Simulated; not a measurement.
**GaH₃+ (doublet): wave-function methods side by side at angle H3–Ga1–H4 = 180.0°, aug-cc-pVDZ**

How much of the correlation energy of GaH₃+ (doublet) does each wave-function method recover here?

The runs use an electronic-structure code, Gaussian basis; aug-cc-pVDZ, core rule «outside noble gas», up to 14 orbitals frozen.

To be run: UHF; CCSD(T) on ROHF; CCSD(T) on UHF; BCCD(T) on ROHF; CISD; CCSDT(Q) on ROHF; CCSDT(Q) on UHF; CASSCF and MRCISD+Q, 3 electrons in 3 orbitals; CASSCF and NEVPT2, 3 electrons in 3 orbitals; CASSCF and MRCISD+Q, 5 electrons in 7 orbitals; CASSCF and NEVPT2, 5 electrons in 7 orbitals; Full CI.

21 further runs of the same task are left out: 7 for a known fault of the program, 10 that didn't finish, 4 set aside as unsound or not needed.

## Step 1: The geometry

The geometry derives from a PBE0/def2-TZVP stationary point (not a proven minimum). One angle is set to the value named; bond lengths are kept. No spin-orbit coupling is included. The filled d shell of Ga may be among the frozen orbitals whatever the setting's name suggests; the logs give the count.

4 atoms, charge 1, spin multiplicity 2.

Atoms are counted from 1 here; the program's logs count them from 0.

Bond lengths: Ga1–H3 1.532 Å, Ga1–H4 1.532 Å. Angles: H3–Ga1–H4 180.0°.

Geometry (Å):

```xyz
4
charge 1, multiplicity 2
Ga    0.0000    0.0287    0.0000
H     0.0000   -2.0439    0.0000
H     0.0000    0.0287   -1.5320
H     0.0000    0.0287    1.5320
```

In the tables R marks a restricted open-shell determinant and U an unrestricted one; 'pair' is the active space of 3 electrons in 3 orbitals; 'valence' is the active space of 5 electrons in 7 orbitals; energies count from the table's Hartree-Fock row.

## Step 2: UHF

Contents of in.yaml:

```yaml
crystal:
  periodic: [false, false, false]
  atoms:
    - {symbol: Ga, position_ang: [0.000000, 0.028717, 0.000000]}
    - {symbol: H, position_ang: [0.000000, -2.043874, 0.000000]}
    - {symbol: H, position_ang: [0.000000, 0.028717, -1.532044]}
    - {symbol: H, position_ang: [0.000000, 0.028717, 1.532044]}
basis:
  gaussian: {orbitals: aug-cc-pVDZ}
total_charge: 1
magnetization: {spin_polarized: true, initial_magnetization: 1}
hamiltonian: {xc: hf}
output: {orbitals: {seedname: orbitals}}
```

On the command line:

```bash
> dft run in.yaml --threads 1 --pin off --events-out ev --progress --plain --max-ram 2393MiB
```

What it wrote:

```text
Functional definition: HF
  name "HF"
  cite "Fock, Z. Phys. 61, 126 (1930) doi:10.1007/BF01340294"
  parent pbe
  exchange = exact_x
  correlation = 0
659 factors; integrals over basis functions are off by at most 6.6e-4 eV
mean field evaluation 1: about -52369.7865 eV, gradient 7.1e0 eV
mean field evaluation 2: about -52369.7869 eV, gradient 7.1e0 eV
mean field evaluation 4: about -52370.6519 eV, gradient 6.1e-1 eV
mean field evaluation 8: about -52370.6609 eV, gradient 1.3e-3 eV
mean field -52370.66093973 eV, -1924.5862914263 hartree, gradient 1.9e-5 eV, S^2 0.752917; 0 other end points of the search recorded, 0 dependent functions left out
reference -52370.66093973 eV, -1924.5862914263 hartree; 17, 16 occupied and 46, 47 virtual orbitals, 659 factors
Total energy: -52370.66093973 eV, -1924.5862914263 hartree
```

Run time: 3.1 s. Hardware: 1 thread of Intel Xeon at 2.50GHz, shared host.

From the report: ⟨S²⟩ of the determinant 0.753 (pure doublet: 0.75).

## Step 3: CCSD(T) on ROHF

in.yaml: that of step 2 with these lines changed.

```diff
@@ -10,4 +10,3 @@
 total_charge: 1
-magnetization: {spin_polarized: true, initial_magnetization: 1}
-hamiltonian: {xc: hf}
-output: {orbitals: {seedname: orbitals}}
+magnetization: {spin_polarized: false, initial_magnetization: 1}
+correlation: {method: ccsd_t, electrons: outside_noble_gas}
```

Same command.

What it wrote:

```text
Functional definition: HF
  name "HF"
  cite "Fock, Z. Phys. 61, 126 (1930) doi:10.1007/BF01340294"
  parent pbe
  exchange = exact_x
  correlation = 0
659 factors; integrals over basis functions are off by at most 6.6e-4 eV
mean field evaluation 1: about -52369.7270 eV, gradient 8.5e0 eV
mean field evaluation 2: about -52369.7275 eV, gradient 8.5e0 eV
mean field evaluation 4: about -52370.6409 eV, gradient 5.3e-1 eV
mean field evaluation 8: about -52370.6433 eV, gradient 1.1e-4 eV
mean field evaluation 16: about -52370.6433 eV, gradient 2.4e-6 eV
mean field -52370.64328884 eV, -1924.5856427678 hartree, gradient 2.4e-6 eV, S^2 0.750000; 0 other end points of the search recorded, 0 dependent functions left out
14 core orbitals not correlated: weight in the atoms' cores, before any rotation towards them, 0.997 or more for the frozen orbitals, at most 0.001 for the correlated occupied ones
reference -52370.64328884 eV, -1924.5856427678 hartree; 3, 2 occupied and 46, 47 virtual orbitals, 659 factors
second order -1.45510564 eV of doubles, -0.00959048 eV of singles
cycle   1  -1.80090588 eV  change   -3.4e-1 eV  update   4.8e-2
cycle   2  -1.95359159 eV  change   -1.5e-1 eV  update   2.0e-2
cycle   3  -1.96190707 eV  change   -8.3e-3 eV  update   7.0e-3
cycle   4  -1.96371402 eV  change   -1.8e-3 eV  update   2.7e-3
cycle   5  -1.96410468 eV  change   -3.9e-4 eV  update   1.1e-3
cycle   6  -1.96415956 eV  change   -5.5e-5 eV  update   4.2e-4
cycle   7  -1.96430782 eV  change   -1.5e-4 eV  update   1.5e-4
cycle   8  -1.96429350 eV  change    1.4e-5 eV  update   4.2e-5
cycle   9  -1.96427960 eV  change    1.4e-5 eV  update   1.5e-5
cycle  10  -1.96428570 eV  change   -6.1e-6 eV  update   5.6e-6
cycle  11  -1.96428710 eV  change   -1.4e-6 eV  update   2.6e-6
perturbative correction -0.02433670 eV, -0.0008943574 hartree
Total energy: -52372.63191264 eV, -1924.6587233447 hartree
```

Run time: 6 s. Hardware: 1 thread of Intel Xeon at 2.50GHz, shared host.

From the report: correlation -1.9886 eV; T1 0.019; largest double amplitude 0.05.

## Step 4: CCSD(T) on UHF

in.yaml: that of step 3 with these lines changed.

```diff
@@ -10,3 +10,3 @@
 total_charge: 1
-magnetization: {spin_polarized: false, initial_magnetization: 1}
+magnetization: {spin_polarized: true, initial_magnetization: 1}
 correlation: {method: ccsd_t, electrons: outside_noble_gas}
```

Launched as before.

What it wrote:

```text
Functional definition: HF
  name "HF"
  cite "Fock, Z. Phys. 61, 126 (1930) doi:10.1007/BF01340294"
  parent pbe
  exchange = exact_x
  correlation = 0
659 factors; integrals over basis functions are off by at most 6.6e-4 eV
mean field evaluation 1: about -52369.7865 eV, gradient 7.1e0 eV
mean field evaluation 2: about -52369.7869 eV, gradient 7.1e0 eV
mean field evaluation 4: about -52370.6519 eV, gradient 6.1e-1 eV
mean field evaluation 8: about -52370.6609 eV, gradient 1.3e-3 eV
mean field evaluation 16: about -52370.6609 eV, gradient 1.8e-6 eV
mean field -52370.66093973 eV, -1924.5862914263 hartree, gradient 1.8e-6 eV, S^2 0.752917; 0 other end points of the search recorded, 0 dependent functions left out
14 core orbitals not correlated: weight in the atoms' cores, before any rotation towards them, 0.997 or more for the frozen orbitals, at most 0.001 for the correlated occupied ones
reference -52370.66093973 eV, -1924.5862914263 hartree; 3, 2 occupied and 46, 47 virtual orbitals, 659 factors
second order -1.45294303 eV of doubles, -0.00000000 eV of singles
cycle   1  -1.78738517 eV  change   -3.3e-1 eV  update   4.7e-2
cycle   2  -1.93757642 eV  change   -1.5e-1 eV  update   1.9e-2
cycle   3  -1.94509652 eV  change   -7.5e-3 eV  update   6.3e-3
cycle   4  -1.94686206 eV  change   -1.8e-3 eV  update   2.5e-3
cycle   5  -1.94729759 eV  change   -4.4e-4 eV  update   1.1e-3
cycle   6  -1.94736589 eV  change   -6.8e-5 eV  update   4.1e-4
cycle   7  -1.94750685 eV  change   -1.4e-4 eV  update   1.4e-4
cycle   8  -1.94749120 eV  change    1.6e-5 eV  update   4.0e-5
cycle   9  -1.94747804 eV  change    1.3e-5 eV  update   1.4e-5
cycle  10  -1.94748392 eV  change   -5.9e-6 eV  update   5.3e-6
perturbative correction -0.02416937 eV, -0.0008882081 hartree
Total energy: -52372.63259303 eV, -1924.6587483484 hartree
```

Wall time 5.5 s (1 thread of Intel Xeon at 2.50GHz, shared host).

From the report: ⟨S²⟩ of the determinant 0.753 (pure doublet: 0.75); correlation -1.9717 eV; T1 0.013; largest double amplitude 0.05.

## Step 5: BCCD(T) on ROHF

in.yaml: that of step 4 with these lines changed.

```diff
@@ -10,3 +10,3 @@
 total_charge: 1
-magnetization: {spin_polarized: true, initial_magnetization: 1}
-correlation: {method: ccsd_t, electrons: outside_noble_gas}
+magnetization: {spin_polarized: false, initial_magnetization: 1}
+correlation: {method: bccd_t, electrons: outside_noble_gas}
```

Launched as before.

What it wrote:

```text
Functional definition: HF
  name "HF"
  cite "Fock, Z. Phys. 61, 126 (1930) doi:10.1007/BF01340294"
  parent pbe
  exchange = exact_x
  correlation = 0
659 factors; integrals over basis functions are off by at most 6.6e-4 eV
mean field evaluation 1: about -52369.7270 eV, gradient 8.5e0 eV
mean field evaluation 2: about -52369.7275 eV, gradient 8.5e0 eV
mean field evaluation 4: about -52370.6409 eV, gradient 5.3e-1 eV
mean field evaluation 8: about -52370.6433 eV, gradient 1.1e-4 eV
mean field evaluation 16: about -52370.6433 eV, gradient 2.4e-6 eV
mean field -52370.64328884 eV, -1924.5856427678 hartree, gradient 2.4e-6 eV, S^2 0.750000; 0 other end points of the search recorded, 0 dependent functions left out
14 core orbitals not correlated: weight in the atoms' cores, before any rotation towards them, 0.997 or more for the frozen orbitals, at most 0.001 for the correlated occupied ones
reference -52370.64328884 eV, -1924.5856427678 hartree; 3, 2 occupied and 46, 47 virtual orbitals, 659 factors
second order -1.45510564 eV of doubles, -0.00959048 eV of singles
cycle   1  -1.80714145 eV  change   -3.4e-1 eV  update   4.8e-2
cycle   2  -1.95809677 eV  change   -1.5e-1 eV  update   2.0e-2
cycle   3  -1.96365115 eV  change   -5.6e-3 eV  update   7.3e-3
cycle   4  -1.96448493 eV  change   -8.3e-4 eV  update   2.8e-3
cycle   5  -1.96437005 eV  change    1.1e-4 eV  update   1.2e-3
cycle   6  -1.96432494 eV  change    4.5e-5 eV  update   4.2e-4
cycle   7  -1.96450659 eV  change   -1.8e-4 eV  update   1.5e-4
cycle   8  -1.96448367 eV  change    2.3e-5 eV  update   4.3e-5
cycle   9  -1.96446940 eV  change    1.4e-5 eV  update   1.6e-5
cycle  10  -1.96447800 eV  change   -8.6e-6 eV  update   5.8e-6
cycle  11  -1.96447990 eV  change   -1.9e-6 eV  update   2.5e-6
perturbative correction -0.02472421 eV, -0.0009085981 hartree
Total energy: -52372.63249295 eV, -1924.6587446705 hartree
```

It took 7.5 s on 1 thread of Intel Xeon at 2.50GHz, shared host.

From the report: correlation -1.9892 eV; largest double amplitude 0.05.

## Step 6: CISD

in.yaml: that of step 5 with these lines changed.

```diff
@@ -11,2 +11,2 @@
 magnetization: {spin_polarized: false, initial_magnetization: 1}
-correlation: {method: bccd_t, electrons: outside_noble_gas}
+correlation: {active_space: {ras: {orbitals: [2, 1, 46], electrons: 5, max_holes: 2, max_particles: 2}, fixed_orbitals: true}}
```

Launched as before.

What it wrote:

```text
Functional definition: HF
  name "HF"
  cite "Fock, Z. Phys. 61, 126 (1930) doi:10.1007/BF01340294"
  parent pbe
  exchange = exact_x
  correlation = 0
659 factors; integrals over basis functions are off by at most 6.6e-4 eV
mean field evaluation 1: about -52369.7270 eV, gradient 8.5e0 eV
mean field evaluation 2: about -52369.7275 eV, gradient 8.5e0 eV
mean field evaluation 4: about -52370.6409 eV, gradient 5.3e-1 eV
mean field evaluation 8: about -52370.6433 eV, gradient 1.1e-4 eV
mean field -52370.64328884 eV, -1924.5856427678 hartree, gradient 2.4e-6 eV, S^2 0.750000; 0 other end points of the search recorded, 0 dependent functions left out
reference -52370.64328884 eV, -1924.5856427678 hartree; 17, 16 occupied and 46, 47 virtual orbitals, 659 factors
state -52372.56957468 eV, -1924.6564324670 hartree
Total energy: -52372.56957468 eV, -1924.6564324670 hartree
```

It took 4.1 s on 1 thread of Intel Xeon at 2.50GHz, shared host.

From the report: 6,976 determinants.

## Step 7: CCSDT(Q) on ROHF

in.yaml: that of step 6 with these lines changed.

```diff
@@ -11,2 +11,2 @@
 magnetization: {spin_polarized: false, initial_magnetization: 1}
-correlation: {active_space: {ras: {orbitals: [2, 1, 46], electrons: 5, max_holes: 2, max_particles: 2}, fixed_orbitals: true}}
+correlation: {method: ccsdt_q, electrons: outside_noble_gas}
```

Same command.

What it wrote:

```text
Functional definition: HF
  name "HF"
  cite "Fock, Z. Phys. 61, 126 (1930) doi:10.1007/BF01340294"
  parent pbe
  exchange = exact_x
  correlation = 0
1123 factors; integrals over basis functions are off by at most 2.3e-7 eV
mean field evaluation 1: about -52369.7271 eV, gradient 8.5e0 eV
mean field evaluation 2: about -52369.7276 eV, gradient 8.5e0 eV
mean field evaluation 4: about -52370.6411 eV, gradient 5.3e-1 eV
mean field evaluation 8: about -52370.6434 eV, gradient 1.1e-4 eV
mean field evaluation 16: about -52370.6434 eV, gradient 2.4e-6 eV
mean field -52370.64336324 eV, -1924.5856455022 hartree, gradient 2.4e-6 eV, S^2 0.750000; 0 other end points of the search recorded, 0 dependent functions left out
14 core orbitals not correlated: weight in the atoms' cores, before any rotation towards them, 0.997 or more for the frozen orbitals, at most 0.001 for the correlated occupied ones
reference -52370.64336324 eV, -1924.5856455022 hartree; 3, 2 occupied and 46, 47 virtual orbitals, 1123 factors
second order -1.45511524 eV of doubles, -0.00959046 eV of singles
cycle   1  -1.80090937 eV  change   -3.4e-1 eV  update   5.0e-2
cycle   2  -1.97851674 eV  change   -1.8e-1 eV  update   2.2e-2
cycle   3  -1.99292987 eV  change   -1.4e-2 eV  update   8.4e-3
cycle   4  -1.99812555 eV  change   -5.2e-3 eV  update   3.9e-3
cycle   5  -1.99824566 eV  change   -1.2e-4 eV  update   1.7e-3
cycle   6  -1.99834828 eV  change   -1.0e-4 eV  update   7.1e-4
cycle   7  -1.99866324 eV  change   -3.1e-4 eV  update   2.9e-4
cycle   8  -1.99868811 eV  change   -2.5e-5 eV  update   1.1e-4
cycle   9  -1.99865631 eV  change    3.2e-5 eV  update   3.4e-5
cycle  10  -1.99866444 eV  change   -8.1e-6 eV  update   1.4e-5
cycle  11  -1.99866638 eV  change   -1.9e-6 eV  update   6.9e-6
cycle  12  -1.99866648 eV  change   -9.4e-8 eV  update   3.1e-6
cycle  13  -1.99866401 eV  change    2.5e-6 eV  update   1.2e-6
cycle  14  -1.99866366 eV  change    3.6e-7 eV  update   4.1e-7
perturbative correction -0.00062198 eV, -0.0000228575 hartree
Total energy: -52372.64264888 eV, -1924.6591178943 hartree
```

Wall time 39 s (1 thread of Intel Xeon at 2.50GHz, shared host); peak memory 0.36 GiB.

From the report: correlation -1.9993 eV; T1 0.020; largest double amplitude 0.05.

## Step 8: CCSDT(Q) on UHF

in.yaml: that of step 7 with these lines changed.

```diff
@@ -10,3 +10,3 @@
 total_charge: 1
-magnetization: {spin_polarized: false, initial_magnetization: 1}
+magnetization: {spin_polarized: true, initial_magnetization: 1}
 correlation: {method: ccsdt_q, electrons: outside_noble_gas}
```

The command is unchanged.

What it wrote:

```text
Functional definition: HF
  name "HF"
  cite "Fock, Z. Phys. 61, 126 (1930) doi:10.1007/BF01340294"
  parent pbe
  exchange = exact_x
  correlation = 0
1123 factors; integrals over basis functions are off by at most 2.3e-7 eV
mean field evaluation 1: about -52369.7866 eV, gradient 7.1e0 eV
mean field evaluation 2: about -52369.7871 eV, gradient 7.1e0 eV
mean field evaluation 4: about -52370.6518 eV, gradient 6.1e-1 eV
mean field evaluation 8: about -52370.6610 eV, gradient 1.3e-3 eV
mean field evaluation 16: about -52370.6610 eV, gradient 1.8e-6 eV
mean field -52370.66101406 eV, -1924.5862941576 hartree, gradient 1.8e-6 eV, S^2 0.752917; 0 other end points of the search recorded, 0 dependent functions left out
14 core orbitals not correlated: weight in the atoms' cores, before any rotation towards them, 0.997 or more for the frozen orbitals, at most 0.001 for the correlated occupied ones
reference -52370.66101406 eV, -1924.5862941576 hartree; 3, 2 occupied and 46, 47 virtual orbitals, 1123 factors
second order -1.45295263 eV of doubles, -0.00000000 eV of singles
cycle   1  -1.78738873 eV  change   -3.3e-1 eV  update   4.9e-2
cycle   2  -1.96228602 eV  change   -1.7e-1 eV  update   2.2e-2
cycle   3  -1.97576785 eV  change   -1.3e-2 eV  update   7.8e-3
cycle   4  -1.98089741 eV  change   -5.1e-3 eV  update   3.8e-3
cycle   5  -1.98116327 eV  change   -2.7e-4 eV  update   1.7e-3
cycle   6  -1.98129611 eV  change   -1.3e-4 eV  update   6.9e-4
cycle   7  -1.98159903 eV  change   -3.0e-4 eV  update   2.8e-4
cycle   8  -1.98161578 eV  change   -1.7e-5 eV  update   1.0e-4
cycle   9  -1.98158553 eV  change    3.0e-5 eV  update   3.3e-5
cycle  10  -1.98159393 eV  change   -8.4e-6 eV  update   1.3e-5
cycle  11  -1.98159589 eV  change   -2.0e-6 eV  update   6.5e-6
cycle  12  -1.98159576 eV  change    1.3e-7 eV  update   3.0e-6
cycle  13  -1.98159351 eV  change    2.3e-6 eV  update   1.1e-6
cycle  14  -1.98159312 eV  change    3.9e-7 eV  update   3.9e-7
perturbative correction -0.00060970 eV, -0.0000224061 hartree
Total energy: -52372.64321688 eV, -1924.6591387678 hartree
```

It took 36 s on 1 thread of Intel Xeon at 2.50GHz, shared host; peak memory 0.34 GiB.

From the report: ⟨S²⟩ of the determinant 0.753 (pure doublet: 0.75); correlation -1.9822 eV; T1 0.014; largest double amplitude 0.05.

## Step 9: CASSCF and MRCISD+Q, 3 electrons in 3 orbitals

in.yaml: that of step 8 with these lines changed.

```diff
@@ -10,3 +10,3 @@
 total_charge: 1
-magnetization: {spin_polarized: true, initial_magnetization: 1}
-correlation: {method: ccsdt_q, electrons: outside_noble_gas}
+magnetization: {spin_polarized: false, initial_magnetization: 1}
+correlation: {method: fic_mrcisd_q, electrons: outside_noble_gas, active_space: {window: {electrons: 3, orbitals: 3}}}
```

Same command.

What it wrote:

```text
Functional definition: HF
  name "HF"
  cite "Fock, Z. Phys. 61, 126 (1930) doi:10.1007/BF01340294"
  parent pbe
  exchange = exact_x
  correlation = 0
659 factors; integrals over basis functions are off by at most 6.6e-4 eV
mean field evaluation 1: about -52369.7270 eV, gradient 8.5e0 eV
mean field evaluation 2: about -52369.7275 eV, gradient 8.5e0 eV
mean field evaluation 4: about -52370.6409 eV, gradient 5.3e-1 eV
mean field evaluation 8: about -52370.6433 eV, gradient 1.1e-4 eV
mean field -52370.64328884 eV, -1924.5856427678 hartree, gradient 2.4e-6 eV, S^2 0.750000; 0 other end points of the search recorded, 0 dependent functions left out
reference -52370.64328884 eV, -1924.5856427678 hartree; 17, 16 occupied and 46, 47 virtual orbitals, 659 factors
state -52371.07055186 eV, -1924.6013443941 hartree
contracted CI cycle   1: correlation 0.00000000 eV, 0.0000000000 hartree, residual 8.80e0 eV
contracted CI cycle   2: correlation -1.44130893 eV, -0.0529671262 hartree, residual 1.86e0 eV
contracted CI cycle   3: correlation -1.51325738 eV, -0.0556111829 hartree, residual 6.96e-1 eV
contracted CI cycle   4: correlation -1.52449504 eV, -0.0560241594 hartree, residual 2.80e-1 eV
contracted CI cycle   5: correlation -1.52639598 eV, -0.0560940176 hartree, residual 1.01e-1 eV
contracted CI cycle   6: correlation -1.52663362 eV, -0.0561027506 hartree, residual 4.47e-2 eV
contracted CI cycle   7: correlation -1.52667387 eV, -0.0561042298 hartree, residual 1.54e-2 eV
contracted CI cycle   8: correlation -1.52667916 eV, -0.0561044244 hartree, residual 5.76e-3 eV
contracted CI cycle   9: correlation -1.52667994 eV, -0.0561044531 hartree, residual 2.11e-3 eV
contracted CI cycle  10: correlation -1.52668006 eV, -0.0561044575 hartree, residual 9.03e-4 eV
state -52371.07055186 eV, -1924.6013443941 hartree; corrected -52372.66093378 eV, -1924.6597898517 hartree
Total energy: -52372.66093378 eV, -1924.6597898517 hartree
```

Run time: 11 s. Hardware: 1 thread of Intel Xeon at 2.50GHz, shared host.

From the report: 9 determinants; active occupations 1.97, 1.00, 0.03.

## Step 10: CASSCF and NEVPT2, 3 electrons in 3 orbitals

in.yaml: that of step 9 with these lines changed.

```diff
@@ -11,2 +11,2 @@
 magnetization: {spin_polarized: false, initial_magnetization: 1}
-correlation: {method: fic_mrcisd_q, electrons: outside_noble_gas, active_space: {window: {electrons: 3, orbitals: 3}}}
+correlation: {method: sc_nevpt2, electrons: outside_noble_gas, active_space: {window: {electrons: 3, orbitals: 3}}}
```

Launched as before.

What it wrote:

```text
Functional definition: HF
  name "HF"
  cite "Fock, Z. Phys. 61, 126 (1930) doi:10.1007/BF01340294"
  parent pbe
  exchange = exact_x
  correlation = 0
659 factors; integrals over basis functions are off by at most 6.6e-4 eV
mean field evaluation 1: about -52369.7270 eV, gradient 8.5e0 eV
mean field evaluation 2: about -52369.7275 eV, gradient 8.5e0 eV
mean field evaluation 4: about -52370.6409 eV, gradient 5.3e-1 eV
mean field evaluation 8: about -52370.6433 eV, gradient 1.1e-4 eV
mean field -52370.64328884 eV, -1924.5856427678 hartree, gradient 2.4e-6 eV, S^2 0.750000; 0 other end points of the search recorded, 0 dependent functions left out
reference -52370.64328884 eV, -1924.5856427678 hartree; 17, 16 occupied and 46, 47 virtual orbitals, 659 factors
state -52371.07055186 eV, -1924.6013443941 hartree
state -52371.07055186 eV, -1924.6013443941 hartree; corrected -52372.13550098 eV, -1924.6404805526 hartree
Total energy: -52372.13550098 eV, -1924.6404805526 hartree
```

It took 10 s on 1 thread of Intel Xeon at 2.50GHz, shared host.

From the report: 9 determinants; active occupations 1.97, 1.00, 0.03.

(Continued in part 2 of 2.)
